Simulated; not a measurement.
**CHGaP (quartet): one geometry, many settings**

What do other methods and options give for CHGaP (quartet) at this geometry, and how long do they take?

Program: an electronic-structure code, Gaussian basis. Level of theory: the settings change from run to run. These are calculated values, not measurements.

37 further runs of the same task are left out: 10 for a known fault of the program, 13 that didn't finish, 14 set aside as unsound or not needed. Runs told in other sessions of the task aren't counted.

## 1. What is computed

The geometry is a PBE0/def2-TZVP stationary point (not a proven minimum). No spin-orbit coupling is included. The filled d shell of Ga may be among the frozen orbitals whatever the setting's name suggests.

4 atoms, charge 0, spin multiplicity 4.

Atoms are counted from 1 here; the program's logs count them from 0.

Bond lengths: C1–P2 1.776 Å, C1–Ga3 1.986 Å, C1–H4 1.090 Å, P2–Ga3 2.355 Å. Angles: P2–C1–Ga3 77.3°, P2–C1–H4 132.5°, Ga3–C1–H4 119.0°, C1–P2–Ga3 55.3°, C1–Ga3–P2 47.4°.

Geometry (Å):

```xyz
4
charge 0, multiplicity 4
C    -0.12866    1.20229    0.70393
P     0.01702   -0.36481    1.52758
Ga    0.00739   -0.07531   -0.81001
H     0.49901    2.09307    0.70110
```

## 2. CCSD on ROHF/cc-pVDZ

in.yaml reads:

```yaml
crystal:
  periodic: [false, false, false]
  atoms:
    - {symbol: C, position_ang: [-0.128658, 1.202292, 0.703925]}
    - {symbol: P, position_ang: [0.017018, -0.364809, 1.527579]}
    - {symbol: Ga, position_ang: [0.007389, -0.075306, -0.810008]}
    - {symbol: H, position_ang: [0.499012, 2.093070, 0.701104]}
basis:
  gaussian: {orbitals: cc-pVDZ, fitting: {mean_field: def2-universal-jkfit}}
magnetization: {spin_polarized: false, initial_magnetization: 3}
correlation: {method: ccsd, electrons: outside_noble_gas}
```

Started as:

```sh
> dft run in.yaml --threads 1 --pin off --events-out ev --progress --plain --max-ram 2393MiB
```

Output:

```text
Functional definition: HF
  name "HF"
  cite "Fock, Z. Phys. 61, 126 (1930) doi:10.1007/BF01340294"
  parent pbe
  exchange = exact_x
  correlation = 0
487 factors; integrals over basis functions are off by at most 2.5e-1 eV
mean field evaluation 1: about -62646.0946 eV, gradient 1.9e1 eV
mean field evaluation 2: about -62646.1771 eV, gradient 1.9e1 eV
mean field evaluation 4: about -62647.8312 eV, gradient 1.3e0 eV
mean field evaluation 8: about -62647.8701 eV, gradient 8.1e-2 eV
mean field evaluation 16: about -62647.8544 eV, gradient 3.2e-1 eV
mean field evaluation 32: about -62647.8700 eV, gradient 1.1e-1 eV
mean field evaluation 64: about -62647.8414 eV, gradient 6.0e-1 eV
mean field evaluation 96: about -62646.7533 eV, gradient 2.6e-1 eV
mean field evaluation 128: about -62646.7435 eV, gradient 2.5e-1 eV
mean field evaluation 160: about -62644.9078 eV, gradient 4.0e0 eV
mean field evaluation 192: about -62647.3555 eV, gradient 4.5e-1 eV
mean field evaluation 224: about -62645.0450 eV, gradient 1.5e0 eV
mean field evaluation 256: about -62645.3785 eV, gradient 3.4e0 eV
mean field -62647.87025127 eV, -2302.2667674826 hartree, gradient 2.9e-6 eV, S^2 3.750000; 11 other end points of the search recorded, 0 dependent functions left out
mean field evaluation 288: about -62646.3601 eV, gradient 8.6e0 eV
determinant -62647.87025127 eV, -2302.2667674826 hartree, with singles and doubles -62656.21426189 eV, -2302.5734042172 hartree
determinant -62647.33893486 eV, -2302.2472419648 hartree, with singles and doubles -62655.14821501 eV, -2302.5342277167 hartree
20 core orbitals not correlated: weight in the atoms' cores, before any rotation towards them, 0.991 or more for the frozen orbitals, at most 0.009 for the correlated occupied ones
reference -62647.87025127 eV, -2302.2667674826 hartree; 8, 5 occupied and 36, 39 virtual orbitals, 487 factors
second order -7.48904967 eV of doubles, -0.21699926 eV of singles
cycle   1  -8.34305966 eV  change    9.5e-4 eV  update   5.1e-3
cycle   2  -8.34571973 eV  change   -2.7e-3 eV  update   4.3e-3
cycle   3  -8.34397695 eV  change    1.7e-3 eV  update   2.5e-3
cycle   4  -8.34555445 eV  change   -1.6e-3 eV  update   1.4e-3
cycle   5  -8.34772588 eV  change   -2.2e-3 eV  update   4.7e-4
cycle   6  -8.34806459 eV  change   -3.4e-4 eV  update   3.2e-4
cycle   7  -8.34781516 eV  change    2.5e-4 eV  update   2.1e-4
cycle   8  -8.34774033 eV  change    7.5e-5 eV  update   1.2e-4
cycle   9  -8.34778523 eV  change   -4.5e-5 eV  update   5.9e-5
cycle  10  -8.34780915 eV  change   -2.4e-5 eV  update   2.0e-5
cycle  11  -8.34780246 eV  change    6.7e-6 eV  update   1.1e-5
Total energy: -62656.21805373 eV, -2302.5735435646 hartree
```

It took 24 s on 1 thread of Intel Xeon Platinum 8259CL at 2.50GHz, shared host.

From the report: correlation -8.3478 eV; T1 0.042; largest double amplitude 0.05.

## 3. CCSD(T) on ROHF/cc-pVDZ

Edit in.yaml of step 2 so:

```diff
@@ -8,4 +8,7 @@
 basis:
-  gaussian: {orbitals: cc-pVDZ, fitting: {mean_field: def2-universal-jkfit}}
+  gaussian: {orbitals: cc-pVDZ}
 magnetization: {spin_polarized: false, initial_magnetization: 3}
-correlation: {method: ccsd, electrons: outside_noble_gas}
+correlation: {method: ccsd_t, electrons: outside_noble_gas}
+accuracy: high
+scf: {lower_state_search: off}
+output: {forces: true}
```

The command is unchanged.

Output:

```text
Functional definition: HF
  name "HF"
  cite "Fock, Z. Phys. 61, 126 (1930) doi:10.1007/BF01340294"
  parent pbe
  exchange = exact_x
  correlation = 0
these checks for a lower state are left out or cut short: starts, cluster_reference, orbital_swaps, neighbouring_geometries, increment
1397 factors; integrals over basis functions are off by at most 4.4e-9 eV
mean field evaluation 1: about -62646.0488 eV, gradient 1.9e1 eV
mean field evaluation 2: about -62646.1023 eV, gradient 1.9e1 eV
mean field evaluation 4: about -62647.7815 eV, gradient 3.1e0 eV
mean field evaluation 8: about -62647.8498 eV, gradient 4.4e-1 eV
mean field evaluation 16: about -62647.8744 eV, gradient 2.4e-3 eV
mean field -62647.87438571 eV, -2302.2669194204 hartree, gradient 1.9e-8 eV, S^2 3.750000; 0 other end points of the search recorded, 0 dependent functions left out
20 core orbitals not correlated: weight in the atoms' cores, before any rotation towards them, 0.991 or more for the frozen orbitals, at most 0.009 for the correlated occupied ones
reference -62647.87438571 eV, -2302.2669194204 hartree; 8, 5 occupied and 36, 39 virtual orbitals, 1397 factors
second order -7.49002591 eV of doubles, -0.21697120 eV of singles
cycle   1  -7.93342185 eV  change   -2.2e-1 eV  update   9.8e-2
cycle   2  -8.24328609 eV  change   -3.1e-1 eV  update   3.8e-2
cycle   3  -8.33516864 eV  change   -9.2e-2 eV  update   2.4e-2
cycle   4  -8.33867823 eV  change   -3.5e-3 eV  update   1.3e-2
cycle   5  -8.34332528 eV  change   -4.6e-3 eV  update   8.4e-3
cycle   6  -8.34427046 eV  change   -9.5e-4 eV  update   5.1e-3
cycle   7  -8.34668037 eV  change   -2.4e-3 eV  update   2.7e-3
cycle   8  -8.34705791 eV  change   -3.8e-4 eV  update   1.3e-3
cycle   9  -8.34694486 eV  change    1.1e-4 eV  update   7.4e-4
cycle  10  -8.34701710 eV  change   -7.2e-5 eV  update   4.2e-4
cycle  11  -8.34713934 eV  change   -1.2e-4 eV  update   2.7e-4
cycle  12  -8.34711961 eV  change    2.0e-5 eV  update   1.6e-4
cycle  13  -8.34715868 eV  change   -3.9e-5 eV  update   1.0e-4
cycle  14  -8.34711537 eV  change    4.3e-5 eV  update   4.7e-5
cycle  15  -8.34712155 eV  change   -6.2e-6 eV  update   2.3e-5
cycle  16  -8.34711317 eV  change    8.4e-6 eV  update   1.1e-5
cycle  17  -8.34711140 eV  change    1.8e-6 eV  update   5.9e-6
cycle  18  -8.34710877 eV  change    2.6e-6 eV  update   3.6e-6
cycle  19  -8.34710631 eV  change    2.5e-6 eV  update   2.2e-6
cycle  20  -8.34710541 eV  change    9.0e-7 eV  update   1.2e-6
cycle  21  -8.34710531 eV  change    9.8e-8 eV  update   5.0e-7
cycle  22  -8.34710508 eV  change    2.3e-7 eV  update   3.0e-7
cycle  23  -8.34710499 eV  change    8.9e-8 eV  update   1.5e-7
cycle  24  -8.34710496 eV  change    3.4e-8 eV  update   1.0e-7
cycle  25  -8.34710496 eV  change   -6.2e-9 eV  update   7.7e-8
cycle  26  -8.34710494 eV  change    2.5e-8 eV  update   6.6e-8
cycle  27  -8.34710493 eV  change    2.5e-9 eV  update   5.4e-8
cycle  28  -8.34710493 eV  change   7.9e-10 eV  update   4.8e-8
cycle  29  -8.34710494 eV  change   -3.0e-9 eV  update   4.0e-8
cycle  30  -8.34710475 eV  change    1.9e-7 eV  update   1.6e-7
cycle  31  -8.34710477 eV  change   -2.7e-8 eV  update   5.9e-8
cycle  32  -8.34710475 eV  change    2.5e-8 eV  update   3.6e-8
cycle  33  -8.34710476 eV  change   -7.5e-9 eV  update   2.1e-8
cycle  34  -8.34710476 eV  change   -5.0e-9 eV  update   1.2e-8
cycle  35  -8.34710477 eV  change   -5.0e-9 eV  update   7.4e-9
cycle  36  -8.34710477 eV  change   -2.4e-9 eV  update   4.1e-9
cycle  37  -8.34710477 eV  change   6.2e-10 eV  update   2.6e-9
cycle  38  -8.34710477 eV  change  -4.8e-10 eV  update   1.4e-9
perturbative correction -0.42689238 eV, -0.0156880056 hartree
the calculation of the forces begins
Total energy: -62656.64838286 eV, -2302.5893578684 hartree
Atom 0 at    -0.128658     1.202292     0.703925 Å, force    -0.420267     0.519405    -0.164770 eV/Å
Atom 1 at     0.017018    -0.364809     1.527579 Å, force     0.079732    -0.820255     0.955809 eV/Å
Atom 2 at     0.007389    -0.075306    -0.810008 Å, force     0.013403    -0.162702    -0.817153 eV/Å
Atom 3 at     0.499012     2.093070     0.701104 Å, force     0.327132     0.463552     0.026114 eV/Å
Dipole moment:     0.176657    -0.007562    -0.427823 e Å
Checks for a lower state left out: starts, cluster_reference, orbital_swaps, neighbouring_geometries, increment
```

Run time: 27 s. Hardware: 1 thread of Intel Xeon Platinum 8259CL at 2.50GHz, shared host; peak memory 0.4 GiB.

From the report: correlation -8.7740 eV; T1 0.042; largest double amplitude 0.05.

## 4. MP2 on UHF/cc-pVDZ

Edit in.yaml of step 3 so:

```diff
@@ -9,6 +9,4 @@
   gaussian: {orbitals: cc-pVDZ}
-magnetization: {spin_polarized: false, initial_magnetization: 3}
-correlation: {method: ccsd_t, electrons: outside_noble_gas}
-accuracy: high
-scf: {lower_state_search: off}
+magnetization: {spin_polarized: true, initial_magnetization: 3}
+correlation: {method: mp2, electrons: outside_noble_gas}
 output: {forces: true}
```

Same command.

Output:

```text
Functional definition: HF
  name "HF"
  cite "Fock, Z. Phys. 61, 126 (1930) doi:10.1007/BF01340294"
  parent pbe
  exchange = exact_x
  correlation = 0
693 factors; integrals over basis functions are off by at most 8.2e-4 eV
mean field evaluation 1: about -62645.9875 eV, gradient 1.6e1 eV
mean field evaluation 2: about -62646.0334 eV, gradient 1.6e1 eV
mean field evaluation 4: about -62648.2053 eV, gradient 2.5e0 eV
mean field evaluation 8: about -62648.3543 eV, gradient 3.6e-1 eV
mean field evaluation 16: about -62648.3654 eV, gradient 3.5e-6 eV
mean field evaluation 32: about -62647.4116 eV, gradient 5.0e0 eV
mean field evaluation 64: about -62648.3642 eV, gradient 2.0e-1 eV
mean field -62648.36535137 eV, -2302.2849620755 hartree, gradient 3.5e-6 eV, S^2 3.869779; 8 other end points of the search recorded, 0 dependent functions left out
20 core orbitals not correlated: weight in the atoms' cores, before any rotation towards them, 0.989 or more for the frozen orbitals, at most 0.011 for the correlated occupied ones
reference -62648.36535137 eV, -2302.2849620755 hartree; 8, 5 occupied and 36, 39 virtual orbitals, 693 factors
second order -6.95762193 eV of doubles, -0.00000000 eV of singles
the calculation of the forces begins
Total energy: -62655.32297329 eV, -2302.5406499653 hartree
Atom 0 at    -0.128658     1.202292     0.703925 Å, force    -0.320570    -0.178894     0.059563 eV/Å
Atom 1 at     0.017018    -0.364809     1.527579 Å, force     0.018728    -0.115675     0.158141 eV/Å
Atom 2 at     0.007389    -0.075306    -0.810008 Å, force     0.013683    -0.085057    -0.218676 eV/Å
Atom 3 at     0.499012     2.093070     0.701104 Å, force     0.288159     0.379627     0.000972 eV/Å
Dipole moment:     0.206206    -0.041808    -0.552995 e Å
```

Run time: 8 s. Hardware: 1 thread of Intel Xeon Platinum 8259CL at 2.50GHz, shared host.

From the report: ⟨S²⟩ of the determinant 3.870 (pure quartet: 3.75).

## 5. MP2 on ROHF/6-31G

Edit in.yaml of step 4 so:

```diff
@@ -8,5 +8,6 @@
 basis:
-  gaussian: {orbitals: cc-pVDZ}
-magnetization: {spin_polarized: true, initial_magnetization: 3}
+  gaussian: {orbitals: 6-31G}
+magnetization: {spin_polarized: false, initial_magnetization: 3}
 correlation: {method: mp2, electrons: outside_noble_gas}
+scf: {lower_state_search: off}
 output: {forces: true}
```

The command is unchanged.

Output:

```text
Functional definition: HF
  name "HF"
  cite "Fock, Z. Phys. 61, 126 (1930) doi:10.1007/BF01340294"
  parent pbe
  exchange = exact_x
  correlation = 0
these checks for a lower state are left out or cut short: starts, cluster_reference, orbital_swaps, neighbouring_geometries, increment
549 factors; integrals over basis functions are off by at most 3.6e-4 eV
mean field evaluation 1: about -62636.4259 eV, gradient 1.7e1 eV
mean field evaluation 2: about -62636.5353 eV, gradient 1.7e1 eV
mean field evaluation 4: about -62637.9451 eV, gradient 2.9e0 eV
mean field evaluation 8: about -62638.0435 eV, gradient 4.7e-1 eV
mean field evaluation 16: about -62638.0777 eV, gradient 1.1e-4 eV
mean field -62638.07767328 eV, -2301.9068968792 hartree, gradient 2.5e-6 eV, S^2 3.750000; 0 other end points of the search recorded, 0 dependent functions left out
20 core orbitals not correlated: weight in the atoms' cores, before any rotation towards them, 0.979 or more for the frozen orbitals, at most 0.019 for the correlated occupied ones
reference -62638.07767328 eV, -2301.9068968792 hartree; 8, 5 occupied and 25, 28 virtual orbitals, 549 factors
second order -4.33872959 eV of doubles, -0.17951500 eV of singles
the calculation of the forces begins
Total energy: -62642.59591788 eV, -2302.0729393055 hartree
Atom 0 at    -0.128658     1.202292     0.703925 Å, force     0.240467     1.600884    -0.417238 eV/Å
Atom 1 at     0.017018    -0.364809     1.527579 Å, force     0.014689    -1.583153     1.817313 eV/Å
Atom 2 at     0.007389    -0.075306    -0.810008 Å, force    -0.064345    -0.266418    -1.472871 eV/Å
Atom 3 at     0.499012     2.093070     0.701104 Å, force    -0.190811     0.248687     0.072795 eV/Å
Dipole moment:     0.239698    -0.007955    -0.535022 e Å
Checks for a lower state left out: starts, cluster_reference, orbital_swaps, neighbouring_geometries, increment
```

Run time: 2.9 s. Hardware: 1 thread of Intel Xeon Platinum 8259CL at 2.50GHz, shared host.

## 6. HF (ROHF)/cc-pVDZ

Edit in.yaml of step 5 so:

```diff
@@ -8,6 +8,5 @@
 basis:
-  gaussian: {orbitals: 6-31G}
+  gaussian: {orbitals: cc-pVDZ}
 magnetization: {spin_polarized: false, initial_magnetization: 3}
-correlation: {method: mp2, electrons: outside_noble_gas}
-scf: {lower_state_search: off}
-output: {forces: true}
+hamiltonian: {xc: hf}
+output: {forces: true, orbitals: {seedname: orbitals}}
```

Same command.

Output:

```text
Functional definition: HF
  name "HF"
  cite "Fock, Z. Phys. 61, 126 (1930) doi:10.1007/BF01340294"
  parent pbe
  exchange = exact_x
  correlation = 0
693 factors; integrals over basis functions are off by at most 8.2e-4 eV
mean field evaluation 1: about -62646.0595 eV, gradient 1.9e1 eV
mean field evaluation 2: about -62646.1026 eV, gradient 1.9e1 eV
mean field evaluation 4: about -62647.7822 eV, gradient 3.1e0 eV
mean field evaluation 8: about -62647.8496 eV, gradient 4.4e-1 eV
mean field evaluation 16: about -62647.8742 eV, gradient 1.5e-5 eV
mean field evaluation 32: about -62647.8620 eV, gradient 2.9e-1 eV
mean field evaluation 64: about -62643.5438 eV, gradient 1.4e1 eV
mean field evaluation 96: about -62646.1972 eV, gradient 1.5e1 eV
mean field evaluation 128: about -62647.6348 eV, gradient 1.3e0 eV
mean field evaluation 160: about -62646.8626 eV, gradient 1.4e0 eV
mean field evaluation 192: about -62646.8352 eV, gradient 1.4e0 eV
mean field -62647.87420088 eV, -2302.2669126281 hartree, gradient 3.0e-5 eV, S^2 3.750000; 2 other end points of the search recorded, 0 dependent functions left out
the calculation of the forces begins
reference -62647.87420088 eV, -2302.2669126281 hartree; 28, 25 occupied and 36, 39 virtual orbitals, 693 factors
Total energy: -62647.87420088 eV, -2302.2669126281 hartree
Atom 0 at    -0.128658     1.202292     0.703925 Å, force    -0.218064     0.363842    -0.159687 eV/Å
Atom 1 at     0.017018    -0.364809     1.527579 Å, force     0.110281    -0.215532     0.391670 eV/Å
Atom 2 at     0.007389    -0.075306    -0.810008 Å, force     0.015791    -0.027328    -0.315731 eV/Å
Atom 3 at     0.499012     2.093070     0.701104 Å, force     0.091992    -0.120982     0.083748 eV/Å
Dipole moment:     0.192578    -0.014343    -0.594276 e Å
```

Run time: 6 s. Hardware: 1 thread of Intel Xeon Platinum 8259CL at 2.50GHz, shared host.

## 7. CCSD(T) on ROHF/cc-pVDZ

Edit in.yaml of step 6 so:

```diff
@@ -8,5 +8,5 @@
 basis:
-  gaussian: {orbitals: cc-pVDZ}
+  gaussian: {orbitals: cc-pVDZ, fitting: {mean_field: def2-universal-jkfit}}
 magnetization: {spin_polarized: false, initial_magnetization: 3}
-hamiltonian: {xc: hf}
-output: {forces: true, orbitals: {seedname: orbitals}}
+correlation: {method: ccsd_t, electrons: valence, diis_vectors: 12}
+output: {forces: true}
```

Launched as before.

Output:

```text
Functional definition: HF
  name "HF"
  cite "Fock, Z. Phys. 61, 126 (1930) doi:10.1007/BF01340294"
  parent pbe
  exchange = exact_x
  correlation = 0
487 factors; integrals over basis functions are off by at most 2.5e-1 eV
mean field evaluation 1: about -62646.0946 eV, gradient 1.9e1 eV
mean field evaluation 2: about -62646.1771 eV, gradient 1.9e1 eV
mean field evaluation 4: about -62647.8312 eV, gradient 1.3e0 eV
mean field evaluation 8: about -62647.8701 eV, gradient 8.1e-2 eV
mean field evaluation 16: about -62647.8544 eV, gradient 3.2e-1 eV
mean field evaluation 32: about -62647.8700 eV, gradient 1.1e-1 eV
mean field evaluation 64: about -62647.8414 eV, gradient 6.0e-1 eV
mean field evaluation 96: about -62646.7533 eV, gradient 2.6e-1 eV
mean field evaluation 128: about -62646.7435 eV, gradient 2.5e-1 eV
mean field evaluation 160: about -62644.9078 eV, gradient 4.0e0 eV
mean field evaluation 192: about -62647.3555 eV, gradient 4.5e-1 eV
mean field evaluation 224: about -62645.0450 eV, gradient 1.5e0 eV
mean field evaluation 256: about -62645.3785 eV, gradient 3.4e0 eV
mean field -62647.87025127 eV, -2302.2667674826 hartree, gradient 2.9e-6 eV, S^2 3.750000; 11 other end points of the search recorded, 0 dependent functions left out
mean field evaluation 288: about -62646.3601 eV, gradient 8.6e0 eV
determinant -62647.87025127 eV, -2302.2667674826 hartree, with singles and doubles -62656.74753935 eV, -2302.5930018021 hartree
determinant -62647.33893486 eV, -2302.2472419648 hartree, with singles and doubles -62655.68967154 eV, -2302.5541258772 hartree
15 core orbitals not correlated: weight in the atoms' cores, before any rotation towards them, 1.000 or more for the frozen orbitals, at most 0.000 for the correlated occupied ones
reference -62647.87025127 eV, -2302.2667674826 hartree; 13, 10 occupied and 36, 39 virtual orbitals, 487 factors
second order -8.01299316 eV of doubles, -0.22461577 eV of singles
cycle   1  -8.87616710 eV  change    1.1e-3 eV  update   5.2e-3
cycle   2  -8.87923970 eV  change   -3.1e-3 eV  update   4.4e-3
cycle   3  -8.87719143 eV  change    2.0e-3 eV  update   2.6e-3
cycle   4  -8.87881577 eV  change   -1.6e-3 eV  update   1.4e-3
cycle   5  -8.88119560 eV  change   -2.4e-3 eV  update   5.0e-4
cycle   6  -8.88152634 eV  change   -3.3e-4 eV  update   3.5e-4
cycle   7  -8.88124490 eV  change    2.8e-4 eV  update   2.3e-4
cycle   8  -8.88116311 eV  change    8.2e-5 eV  update   1.3e-4
cycle   9  -8.88121135 eV  change   -4.8e-5 eV  update   6.3e-5
cycle  10  -8.88123697 eV  change   -2.6e-5 eV  update   2.3e-5
cycle  11  -8.88123245 eV  change    4.5e-6 eV  update   1.2e-5
cycle  12  -8.88122900 eV  change    3.4e-6 eV  update   5.6e-6
cycle  13  -8.88123074 eV  change   -1.7e-6 eV  update   2.5e-6
cycle  14  -8.88123241 eV  change   -1.7e-6 eV  update   1.1e-6
cycle  15  -8.88123258 eV  change   -1.7e-7 eV  update   5.8e-7
cycle  16  -8.88123265 eV  change   -7.0e-8 eV  update   3.9e-7
perturbative correction -0.47036120 eV, -0.0172854553 hartree
the calculation of the forces begins
Total energy: -62657.22184512 eV, -2302.6104322179 hartree
Atom 0 at    -0.128658     1.202292     0.703925 Å, force    -0.408049     0.454125    -0.296448 eV/Å
Atom 1 at     0.017018    -0.364809     1.527579 Å, force     0.080645    -0.845778     0.900434 eV/Å
Atom 2 at     0.007389    -0.075306    -0.810008 Å, force     0.003891    -0.069584    -0.625585 eV/Å
Atom 3 at     0.499012     2.093070     0.701104 Å, force     0.323513     0.461236     0.021599 eV/Å
Dipole moment:     0.176751    -0.004291    -0.413271 e Å
```

Run time: 46 s. Hardware: 1 thread of Intel Xeon Platinum 8259CL at 2.50GHz, shared host; peak memory 0.27 GiB.

From the report: correlation -9.3516 eV; T1 0.032; largest double amplitude 0.05.

## 8. MP2 on UHF/cc-pVDZ

in.yaml reads:

```yaml
crystal:
  periodic: [false, false, false]
  atoms:
    - {symbol: C, position_ang: [-0.128658, 1.202292, 0.703925]}
    - {symbol: P, position_ang: [0.017018, -0.364809, 1.527579]}
    - {symbol: Ga, position_ang: [0.007389, -0.075306, -0.810008]}
    - {symbol: H, position_ang: [0.499012, 2.093070, 0.701104]}
basis:
  gaussian: {orbitals: cc-pVDZ}
magnetization: {spin_polarized: true, initial_magnetization: 3}
correlation: {method: mp2, electrons: valence}
```

Same command.

Output:

```text
Functional definition: HF
  name "HF"
  cite "Fock, Z. Phys. 61, 126 (1930) doi:10.1007/BF01340294"
  parent pbe
  exchange = exact_x
  correlation = 0
693 factors; integrals over basis functions are off by at most 8.2e-4 eV
mean field evaluation 1: about -62645.9875 eV, gradient 1.6e1 eV
mean field evaluation 2: about -62646.0334 eV, gradient 1.6e1 eV
mean field evaluation 4: about -62648.2053 eV, gradient 2.5e0 eV
mean field evaluation 8: about -62648.3543 eV, gradient 3.6e-1 eV
mean field evaluation 16: about -62648.3654 eV, gradient 3.5e-6 eV
mean field evaluation 32: about -62647.4116 eV, gradient 5.0e0 eV
mean field evaluation 64: about -62648.3642 eV, gradient 2.0e-1 eV
mean field -62648.36535137 eV, -2302.2849620755 hartree, gradient 3.5e-6 eV, S^2 3.869779; 8 other end points of the search recorded, 0 dependent functions left out
15 core orbitals not correlated: weight in the atoms' cores, before any rotation towards them, 1.000 or more for the frozen orbitals, at most 0.000 for the correlated occupied ones
reference -62648.36535137 eV, -2302.2849620755 hartree; 13, 10 occupied and 36, 39 virtual orbitals, 693 factors
second order -7.48036448 eV of doubles, -0.00000000 eV of singles
Total energy: -62655.84571585 eV, -2302.5598603999 hartree
```

Wall time 5.5 s (1 thread of Intel Xeon Platinum 8259CL at 2.50GHz, shared host).

From the report: ⟨S²⟩ of the determinant 3.870 (pure quartet: 3.75).

(Part 1 of 2 ends here.)
